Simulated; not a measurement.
**NaCl: a tetragonal deformation path**

The task, for NaCl: follow a tetragonal deformation at fixed volume.

Program: an electronic-structure code. Level of theory: DFT PBEsol, scalar-relativistic, plane waves, PAW. These are calculated values, not measurements.

## Step 1: The system as given

Symmetry: Pm-3m, No. 221, cubic system. Conventional cell: a = 3.502 Å, b = 3.502 Å, c = 3.502 Å, α = 90.00°, β = 90.00°, γ = 90.00°. Na (site symmetry m-3m) has 8 Cl at 3.03 Å as nearest neighbours. Cl (site symmetry m-3m) has 8 Na at 3.03 Å as nearest neighbours.

Structure file:

```cif
data_structure
_symmetry_space_group_name_H-M 'Pm-3m'
_symmetry_Int_Tables_number 221
_cell_length_a 3.5022
_cell_length_b 3.5022
_cell_length_c 3.5022
_cell_angle_alpha 90.000
_cell_angle_beta 90.000
_cell_angle_gamma 90.000
_cell_volume 42.96
loop_
_atom_site_label
_atom_site_type_symbol
_atom_site_symmetry_multiplicity
_atom_site_Wyckoff_symbol
_atom_site_fract_x
_atom_site_fract_y
_atom_site_fract_z
_atom_site_occupancy
Na1 Na 1 a 0.00000 0.00000 0.00000 1
Cl1 Cl 1 b 0.50000 0.50000 0.50000 1
```

It goes back to an entry of the Materials Project, which need not be the stable form.

No relaxation comes first: the listed cell is the starting point.

## Step 2: The undisturbed cell

input.yaml reads:

```yaml
crystal:
  lattice:
    - [3.50219, 0.0, 0.0]
    - [0.0, 3.50219, 0.0]
    - [0.0, 0.0, 3.50219]
  atoms:
    - { symbol: Na, position: [0.0, 0.0, 0.0] }
    - { symbol: Cl, position: [0.5, 0.5, 0.5] }
basis:
  ecutwfc: 420
kpoints:
  mp_grid: { grid: [8, 8, 8] }
hamiltonian:
  xc: pbesol
scf:
  occupations: { method: gaussian, width: 0.05 }
output:
  forces: true
  stress: true
  eigenvalues: true
```

Started as:

```bash
dft run input.yaml --threads 1 --pin off --max-ram 1228MiB --backend cpu --events-out ev --progress --plain --runs-dir out
```

The log of the run, cut to the lines that bear on the results:

```text
Warning: RAYON_NUM_THREADS=1 ignored (pool sized by the plan → 1); use --threads N
[...]
Pseudopotentials: kind: paw
Pseudopotential: Na, paw, valence charge 9, recommended cutoff 420 eV (normal), Na.paw
Pseudopotential: Cl, paw, valence charge 7, recommended cutoff 420 eV (normal), Cl.paw
Functional definition: PBEsol
[...]
Crystal: 2 atoms, lattice volume = 42.956 Å³
Basis set: ecut = 420 eV, 847 PW (Γ), exchange–correlation on 48×48×48 points (8 copies of the dense FFT grid, shifted against one another)
Bands: 12, of which v1, the nominal top of the filled ones, is band 8 counted from 1 (7 counted from 0)
Symmetry: 48 space group operations
Space group: Pm-3m (ITA 221), of the structure as read, at distance tolerance 3.5e-5 Å
k-points: 35 of 512
[...]
SCF iter   1: F=—  HF=-2540.012675 eV  |F-HF|=—  |Δ(HF+E_count)|=         —  Δρ=3.17e-3  dr2=4.91e-3  ethr=1.77e-3  ⟨swp⟩=5.7  Hψ=2465  notcnv=0
[...]
SCF iter   7: F=-2540.009268 eV  HF=-2540.009268 eV  |F-HF|=5.99e-9  |Δ(HF+E_count)|=   6.53e-8  Δρ=4.08e-6  dr2=1.06e-8  ethr=6.25e-10  ⟨swp⟩=4.0  Hψ=1225  notcnv=0
[...]
SCF converged after 7 iterations
Free energy (F): -2540.009268 eV
[...]
E sigma→0 (E₀):  -2540.009268 eV
Fermi energy:    4.205993 eV
[...]
--- Forces (eV/Å), atoms counted from 1 ---
  atom   1  Na    -0.00000000    -0.00000000     0.00000000
  atom   2  Cl     0.00000000    -0.00000000    -0.00000000
[...]
--- Stress (GPa, compression-positive) ---
       -1.224324      -0.000000       0.000000
       -0.000000      -1.224324       0.000000
        0.000000       0.000000      -1.224324
  P = ⅓ Tr σ = -1.2243 GPa (-12.243 kbar)
--- Band table (eV; the first three rows and the last of 35) ---
  k-point 0: bands = ["-47.5390", "-19.6013", "-19.6013", "-19.6013", "-11.0826", "1.7858", "1.7858", "1.7858", "6.1254", "10.6326", "10.6326", "17.7827"]
[...]
```

Wall time 1.4 s (1 thread of an Arm CPU, shared host); peak memory 0.27 GiB.

Reference values: F = -2540.0093 eV; pressure -1.22 GPa; largest force 0.000 eV/Å; gap on the mesh 3.84 eV.

## Step 3: Setting up a tetragonal deformation path

At fixed volume and fractional coordinates, lengths along (0.000, 0.000, 1.000) are scaled against those across it; ρ is that ratio over its starting value.

## Step 4: At ρ = 0.707

input.yaml: that of step 2 with these lines changed.

```diff
@@ -2,5 +2,5 @@
   lattice:
-    - [3.50219, 0.0, 0.0]
-    - [0.0, 3.50219, 0.0]
-    - [0.0, 0.0, 3.50219]
+    - [3.93127326, 0.0, 0.0]
+    - [0.0, 3.93127326, 0.0]
+    - [0.0, 0.0, 2.7794101948]
   atoms:
```

Started as:

```bash
dft run input.yaml --threads 1 --pin off --max-ram 1228MiB --backend cpu --events-out ev --progress --plain --runs-dir out
```

The log of the run, cut to the lines that bear on the results:

```text
Warning: RAYON_NUM_THREADS=1 ignored (pool sized by the plan → 1); use --threads N
[...]
[... 4 set-up lines as earlier in the session ...]
[...]
Crystal: 2 atoms, lattice volume = 42.956 Å³
Basis set: ecut = 420 eV, 865 PW (Γ), exchange–correlation on 54×54×40 points (8 copies of the dense FFT grid, shifted against one another)
Bands: 12, of which v1, the nominal top of the filled ones, is band 8 counted from 1 (7 counted from 0)
Symmetry: 16 space group operations
Space group: P4/mmm (ITA 123), of the structure as read, at distance tolerance 3.5e-5 Å
k-points: 75 of 512
[...]
SCF iter   1: F=—  HF=-2539.050559 eV  |F-HF|=—  |Δ(HF+E_count)|=         —  Δρ=2.56e-3  dr2=2.05e-3  ethr=1.77e-3  ⟨swp⟩=5.9  Hψ=5238  notcnv=0
[...]
SCF iter   6: F=-2539.049037 eV  HF=-2539.049037 eV  |F-HF|=4.11e-9  |Δ(HF+E_count)|=   6.24e-8  Δρ=4.11e-6  dr2=3.81e-9  ethr=6.25e-10  ⟨swp⟩=5.0  Hψ=4077  notcnv=0
[...]
SCF converged after 6 iterations
Free energy (F): -2539.049037 eV
[...]
E sigma→0 (E₀):  -2539.049037 eV
Entropy (-TS):   -0.000000 eV (-0.000 meV/atom)
Fermi energy:    5.180539 eV
[...]
--- Forces (eV/Å), atoms counted from 1 ---
  atom   1  Na    -0.00000000     0.00000000     0.00000000
  atom   2  Cl     0.00000000    -0.00000000    -0.00000000
[...]
--- Stress (GPa, compression-positive) ---
       -8.911312       0.000000       0.000000
        0.000000      -8.911312       0.000000
        0.000000       0.000000      26.911989
  P = ⅓ Tr σ = 3.0298 GPa (30.298 kbar)
--- Band table (eV; the first three rows and the last of 75) ---
  k-point 0: bands = ["-48.1209", "-20.1486", "-20.1470", "-20.1470", "-10.9743", "1.1787", "1.1787", "4.9138", "5.3173", "9.3400", "14.0151", "14.9476"]
[...]
```

Wall time 3.5 s (1 thread of an Arm CPU, shared host); peak memory 0.3 GiB.

## Step 5: ρ = 1.414

input.yaml: that of step 4 with these lines changed.

```diff
@@ -2,5 +2,5 @@
   lattice:
-    - [3.93127326, 0.0, 0.0]
-    - [0.0, 3.93127326, 0.0]
-    - [0.0, 0.0, 2.7794101948]
+    - [3.1202536542, 0.0, 0.0]
+    - [0.0, 3.1202536542, 0.0]
+    - [0.0, 0.0, 4.4120386671]
   atoms:
```

Started as:

```bash
dft run input.yaml --threads 1 --pin off --max-ram 1228MiB --backend cpu --events-out ev --progress --plain --runs-dir out
```

The log of the run, cut to the lines that bear on the results:

```text
Warning: RAYON_NUM_THREADS=1 ignored (pool sized by the plan → 1); use --threads N
[...]
[... 4 set-up lines as earlier in the session ...]
[...]
Crystal: 2 atoms, lattice volume = 42.956 Å³
Basis set: ecut = 420 eV, 855 PW (Γ), exchange–correlation on 48×48×60 points (8 copies of the dense FFT grid, shifted against one another)
Bands: 12, of which v1, the nominal top of the filled ones, is band 8 counted from 1 (7 counted from 0)
[... 2 set-up lines as earlier in the session ...]
k-points: 75 of 512
[...]
SCF iter   1: F=—  HF=-2539.221252 eV  |F-HF|=—  |Δ(HF+E_count)|=         —  Δρ=3.12e-3  dr2=4.43e-3  ethr=1.77e-3  ⟨swp⟩=6.3  Hψ=5308  notcnv=0
[...]
SCF iter   7: F=-2539.218599 eV  HF=-2539.218599 eV  |F-HF|=7.46e-9  |Δ(HF+E_count)|=   1.47e-7  Δρ=3.75e-6  dr2=1.06e-8  ethr=6.25e-10  ⟨swp⟩=5.0  Hψ=3960  notcnv=0
[...]
SCF converged after 7 iterations
Free energy (F): -2539.218599 eV
[...]
E sigma→0 (E₀):  -2539.218599 eV
Fermi energy:    4.333147 eV
[...]
--- Forces (eV/Å), atoms counted from 1 ---
  atom   1  Na     0.00000000     0.00000000     0.00000000
  atom   2  Cl     0.00000000     0.00000000     0.00000000
[...]
--- Stress (GPa, compression-positive) ---
        9.702157       0.000000       0.000000
        0.000000       9.702157       0.000000
        0.000000       0.000000     -16.888495
  P = ⅓ Tr σ = 0.8386 GPa (8.386 kbar)
--- Band table (eV; the first three rows and the last of 75) ---
  k-point 0: bands = ["-48.1147", "-20.1800", "-20.1800", "-20.1130", "-10.7878", "0.6305", "3.3504", "3.3504", "4.8471", "11.1941", "12.5834", "14.9606"]
[...]
```

Wall time 2.9 s (1 thread of an Arm CPU, shared host); peak memory 0.3 GiB.

## Step 6: Point ρ = 0.850

input.yaml: that of step 5 with these lines changed.

```diff
@@ -2,5 +2,5 @@
   lattice:
-    - [3.1202536542, 0.0, 0.0]
-    - [0.0, 3.1202536542, 0.0]
-    - [0.0, 0.0, 4.4120386671]
+    - [3.6971470831, 0.0, 0.0]
+    - [0.0, 3.6971470831, 0.0]
+    - [0.0, 0.0, 3.1425750206]
   atoms:
```

Started as:

```bash
dft run input.yaml --threads 1 --pin off --max-ram 1228MiB --backend cpu --events-out ev --progress --plain --runs-dir out
```

The log of the run, cut to the lines that bear on the results:

```text
[...]
SCF converged after 6 iterations
Free energy (F): -2539.825086 eV
[...]
E sigma→0 (E₀):  -2539.825086 eV
Fermi energy:    4.549624 eV
[...]
--- Forces (eV/Å), atoms counted from 1 ---
  atom   1  Na     0.00000000     0.00000000     0.00000000
  atom   2  Cl     0.00000000     0.00000000     0.00000000
[...]
--- Stress (GPa, compression-positive) ---
       -4.957481       0.000000       0.000000
        0.000000      -4.957481       0.000000
        0.000000       0.000000       8.304778
  P = ⅓ Tr σ = -0.5367 GPa (-5.367 kbar)
--- Band table (eV; the first three rows and the last of 75) ---
  k-point 0: bands = ["-47.6643", "-19.7334", "-19.7144", "-19.7144", "-11.0422", "1.4229", "1.4229", "2.9338", "5.8933", "9.9598", "11.8227", "16.3666"]
[...]
```

It took 3.3 s on 1 thread of an Arm CPU, shared host; peak memory 0.3 GiB.

## Step 7: ρ = 1.200

input.yaml: that of step 6 with these lines changed.

```diff
@@ -2,5 +2,5 @@
   lattice:
-    - [3.6971470831, 0.0, 0.0]
-    - [0.0, 3.6971470831, 0.0]
-    - [0.0, 0.0, 3.1425750206]
+    - [3.29568697, 0.0, 0.0]
+    - [0.0, 3.29568697, 0.0]
+    - [0.0, 0.0, 3.954824364]
   atoms:
```

Started as:

```bash
dft run input.yaml --threads 1 --pin off --max-ram 1228MiB --backend cpu --events-out ev --progress --plain --runs-dir out
```

The log of the run, cut to the lines that bear on the results:

```text
[...]
SCF converged after 7 iterations
Free energy (F): -2539.795784 eV
[...]
E sigma→0 (E₀):  -2539.795784 eV
Fermi energy:    4.308906 eV
[...]
--- Forces (eV/Å), atoms counted from 1 ---
  atom   1  Na    -0.00000000     0.00000000     0.00000000
  atom   2  Cl     0.00000000     0.00000000     0.00000000
[...]
--- Stress (GPa, compression-positive) ---
        3.749056       0.000000       0.000000
        0.000000       3.749056       0.000000
        0.000000       0.000000      -9.419052
  P = ⅓ Tr σ = -0.6403 GPa (-6.403 kbar)
--- Band table (eV; the first three rows and the last of 75) ---
  k-point 0: bands = ["-47.6968", "-19.7648", "-19.7648", "-19.7308", "-11.0061", "0.9930", "2.4544", "2.4544", "5.7357", "10.4414", "11.5653", "16.1675"]
[...]
```

It took 3.4 s on 1 thread of an Arm CPU, shared host; peak memory 0.3 GiB.

## Step 8: At ρ = 0.780

input.yaml: that of step 7 with these lines changed.

```diff
@@ -2,5 +2,5 @@
   lattice:
-    - [3.29568697, 0.0, 0.0]
-    - [0.0, 3.29568697, 0.0]
-    - [0.0, 0.0, 3.954824364]
+    - [3.8045926923, 0.0, 0.0]
+    - [0.0, 3.8045926923, 0.0]
+    - [0.0, 0.0, 2.9675823]
   atoms:
```

Started as:

```bash
dft run input.yaml --threads 1 --pin off --max-ram 1228MiB --backend cpu --events-out ev --progress --plain --runs-dir out
```

The log of the run, cut to the lines that bear on the results:

```text
Warning: RAYON_NUM_THREADS=1 ignored (pool sized by the plan → 1); use --threads N
[...]
[... 4 set-up lines as earlier in the session ...]
[...]
Crystal: 2 atoms, lattice volume = 42.956 Å³
Basis set: ecut = 420 eV, 825 PW (Γ), exchange–correlation on 54×54×40 points (8 copies of the dense FFT grid, shifted against one another)
Bands: 12, of which v1, the nominal top of the filled ones, is band 8 counted from 1 (7 counted from 0)
[... 2 set-up lines as earlier in the session ...]
k-points: 75 of 512
[...]
SCF iter   1: F=—  HF=-2539.557402 eV  |F-HF|=—  |Δ(HF+E_count)|=         —  Δρ=3.50e-3  dr2=5.85e-3  ethr=1.77e-3  ⟨swp⟩=6.2  Hψ=5278  notcnv=0
[...]
SCF iter   6: F=-2539.554182 eV  HF=-2539.554183 eV  |F-HF|=5.48e-8  |Δ(HF+E_count)|=   1.32e-6  Δρ=1.07e-5  dr2=7.68e-8  ethr=6.25e-10  ⟨swp⟩=3.3  Hψ=3287  notcnv=0
[...]
SCF converged after 6 iterations
Free energy (F): -2539.554182 eV
[...]
E sigma→0 (E₀):  -2539.554182 eV
Fermi energy:    4.795972 eV
[...]
--- Forces (eV/Å), atoms counted from 1 ---
  atom   1  Na     0.00000000     0.00000000     0.00000000
  atom   2  Cl     0.00000000    -0.00000000    -0.00000000
[...]
--- Stress (GPa, compression-positive) ---
       -6.824244       0.000000       0.000000
        0.000000      -6.824244       0.000000
        0.000000       0.000000      15.525289
  P = ⅓ Tr σ = 0.6256 GPa (6.256 kbar)
--- Band table (eV; the first three rows and the last of 75) ---
  k-point 0: bands = ["-47.8342", "-19.8934", "-19.8747", "-19.8747", "-11.0052", "1.2935", "1.2935", "3.7538", "5.6481", "9.6544", "12.7528", "15.6823"]
[...]
```

It took 2.8 s on 1 thread of an Arm CPU, shared host; peak memory 0.3 GiB.

(Continued in part 2 of 2.)
